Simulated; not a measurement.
Geometry optimisation, DFT PBE-D3(BJ), scalar-relativistic, plane waves, PAW.

The input (input.yaml):

```yaml
crystal:
  lattice:
    - [-1.361946, 4.8537, 5.357188]
    - [-1.361946, -4.8537, 5.357188]
    - [14.147246, 0.0, -5.357188]
  atoms:
    - { symbol: Ta, position: [0.3244, 0.5774, 0.6395] }
    - { symbol: Ta, position: [0.1726, 0.4256, 0.3605] }
    - { symbol: Ta, position: [0.67560001, 0.42260001, 0.3605] }
    - { symbol: Ta, position: [0.82740001, 0.57440001, 0.6395] }
    - { symbol: O, position: [0.176, 0.574, 0.5] }
    - { symbol: O, position: [0.82400001, 0.42600001, 0.5] }
    - { symbol: O, position: [0.71500002, 0.66400002, 0.389] }
    - { symbol: O, position: [0.58600001, 0.53500001, 0.611] }
    - { symbol: O, position: [0.285, 0.336, 0.611] }
    - { symbol: O, position: [0.41400001, 0.46500001, 0.389] }
    - { symbol: O, position: [0.54250001, 0.61150001, 0.799] }
    - { symbol: O, position: [0.1385, 0.2075, 0.201] }
    - { symbol: O, position: [0.45750001, 0.38850001, 0.201] }
    - { symbol: Ta, position: [0.8244, 0.0774, 0.6395] }
    - { symbol: Ta, position: [0.67260002, 0.92560002, 0.3605] }
    - { symbol: Ta, position: [0.17560001, 0.92260001, 0.3605] }
    - { symbol: Ta, position: [0.3274, 0.0744, 0.6395] }
    - { symbol: O, position: [0.676, 0.074, 0.5] }
    - { symbol: O, position: [0.32400001, 0.92600001, 0.5] }
    - { symbol: O, position: [0.215, 0.164, 0.389] }
    - { symbol: O, position: [0.08599999, 0.03499999, 0.611] }
    - { symbol: O, position: [0.78500002, 0.83600002, 0.611] }
    - { symbol: O, position: [0.91400002, 0.96500002, 0.38900001] }
    - { symbol: O, position: [0.04249999, 0.11149999, 0.799] }
    - { symbol: O, position: [0.63850002, 0.70750002, 0.201] }
    - { symbol: O, position: [0.95750003, 0.88850003, 0.20100001] }
    - { symbol: O, position: [0.3615, 0.2925, 0.799] }
    - { symbol: Ta, position: [0.82440002, 0.57740002, 0.1395] }
    - { symbol: Ta, position: [0.6726, 0.4256, 0.8605] }
    - { symbol: Ta, position: [0.1756, 0.4226, 0.8605] }
    - { symbol: Ta, position: [0.32740001, 0.57440001, 0.1395] }
    - { symbol: O, position: [0.67600002, 0.57400002, 0.0] }
    - { symbol: O, position: [0.32400001, 0.42600001, 0.0] }
    - { symbol: O, position: [-0.1385, 0.7925, 0.799] }
    - { symbol: O, position: [0.08600001, 0.53500001, 0.111] }
    - { symbol: O, position: [0.78500002, 0.33600002, 0.111] }
    - { symbol: O, position: [0.91400001, 0.46500001, 0.889] }
    - { symbol: O, position: [0.04250001, 0.61150001, 0.299] }
    - { symbol: O, position: [0.6385, 0.2075, 0.701] }
    - { symbol: O, position: [0.95750001, 0.38850001, 0.701] }
    - { symbol: O, position: [0.36150001, 0.79250001, 0.299] }
    - { symbol: Ta, position: [0.3244, 0.0774, 0.1395] }
    - { symbol: Ta, position: [0.1726, 0.9256, 0.8605] }
    - { symbol: Ta, position: [0.67560001, 0.92260001, 0.8605] }
    - { symbol: Ta, position: [0.82740001, 0.07440001, 0.1395] }
    - { symbol: O, position: [0.176, 0.074, 0.0] }
    - { symbol: O, position: [0.82400003, 0.92600003, 1.0e-08] }
    - { symbol: O, position: [0.715, 0.164, 0.889] }
    - { symbol: O, position: [0.58600001, 0.03500001, 0.111] }
    - { symbol: O, position: [0.28500002, 0.83600002, 0.111] }
    - { symbol: O, position: [0.41400001, 0.96500001, 0.889] }
    - { symbol: O, position: [0.54250001, 0.11150001, 0.299] }
    - { symbol: O, position: [0.1385, 0.7075, 0.701] }
    - { symbol: O, position: [0.45750001, 0.88850001, 0.701] }
    - { symbol: O, position: [0.86150001, 0.29250001, 0.299] }
total_charge: -2
basis:
  ecutwfc: 420.0
kpoints:
  mp_grid: { grid: [2, 2, 1] }
hamiltonian:
  xc: pbe
  dispersion: d3bj
  pseudopotentials: { kind: paw, paw: { folder: soft_1 } }
scf:
  occupations: { method: gaussian, width: 0.05 }
  lower_state_search: "off"
relax:
  f_tol: 0.03
  max_steps: 60
  adjacent_minimum: "off"
```

Launched with:

```bash
$ dft run input.yaml --threads 4 --pin off --max-ram 10240MiB --backend cpu --events-out ev --progress --plain --runs-dir out
```

Q: Where does it end, and by what steps?

A: The run converged. Limits of this set-up: coarse k mesh, no spin, though dangling bonds at a vacancy may carry it, a small cell, in which the defect meets its images, a typed lattice constant that wasn't relaxed here, charged cell in a uniform background, uncorrected. After 8 steps the energy has fallen by 10.120 eV; Ta30 moved furthest, 0.30 Å.

```tsv
step	energy less start (eV)	largest force component (eV/Å)	accepted
0	0.0000	6.822	yes
1	-8.2322	2.407	yes
2	-9.4759	0.967	yes
3	-9.8687	0.922	yes
4	-10.0875	0.369	yes
5	-10.1120	0.151	yes
6	-10.1004	0.218	no
7	-10.1179	0.063	yes
8	-10.1197	0.027	yes
```

```xyz
55
Lattice="-1.3619 4.8537 5.3572 -1.3619 -4.8537 5.3572 14.1472 0.0000 -5.3572" Properties=species:S:1:pos:R:3
Ta 7.802 -1.259 1.454
Ta 4.293 -1.221 1.251
Ta 3.603 1.246 3.942
Ta 7.113 1.256 4.083
O 6.037 -1.998 1.336
O 5.357 2.008 3.998
O 3.610 0.279 5.522
O 7.106 0.260 2.522
O 7.790 -0.273 -0.132
O 4.271 -0.258 2.843
O 9.610 -0.334 1.964
O 2.442 -0.347 0.723
O 1.744 0.364 3.395
Ta 7.883 3.670 1.401
Ta 2.962 -1.243 6.617
Ta 3.627 -3.588 3.928
Ta 8.511 1.191 -1.218
O 6.082 2.905 1.353
O 5.395 -2.876 4.034
O 4.960 0.278 0.154
O 8.513 0.267 -2.829
O 6.424 -0.239 5.161
O 2.926 -0.252 8.190
O 11.012 -0.290 -3.526
O 1.096 -0.344 6.071
O 0.415 0.363 8.761
O 10.332 0.218 -0.661
Ta 0.068 1.194 6.812
Ta 10.684 1.172 1.242
Ta 11.314 -1.421 -1.214
Ta 0.712 -1.168 4.134
O -1.692 0.459 6.758
O -1.109 -0.568 4.159
O 10.332 -4.504 -0.771
O 0.746 -2.132 2.549
O 0.070 2.165 5.225
O 10.634 2.135 2.877
O 3.260 -2.760 1.993
O 8.856 2.092 0.699
O 8.153 2.795 3.380
O 2.586 -2.058 4.670
Ta 1.429 1.209 1.446
Ta 10.694 -3.632 1.169
Ta 9.996 -1.190 3.893
Ta 0.736 3.686 4.129
O -0.334 0.486 1.304
O -2.383 -0.447 9.400
O 11.360 2.633 0.093
O 0.758 2.714 2.536
O 0.103 -2.721 5.204
O 10.745 -2.593 2.697
O 3.275 2.084 1.993
O 8.860 -2.737 0.657
O 8.195 -2.129 3.372
O 2.577 2.779 4.669
```

Whether the end is a true minimum wasn't checked by a vibrational analysis.

Run time: 97 s on 4 threads of AMD EPYC 7B13 (Zen 3), with other jobs on the host, peak memory 3.3 GiB.
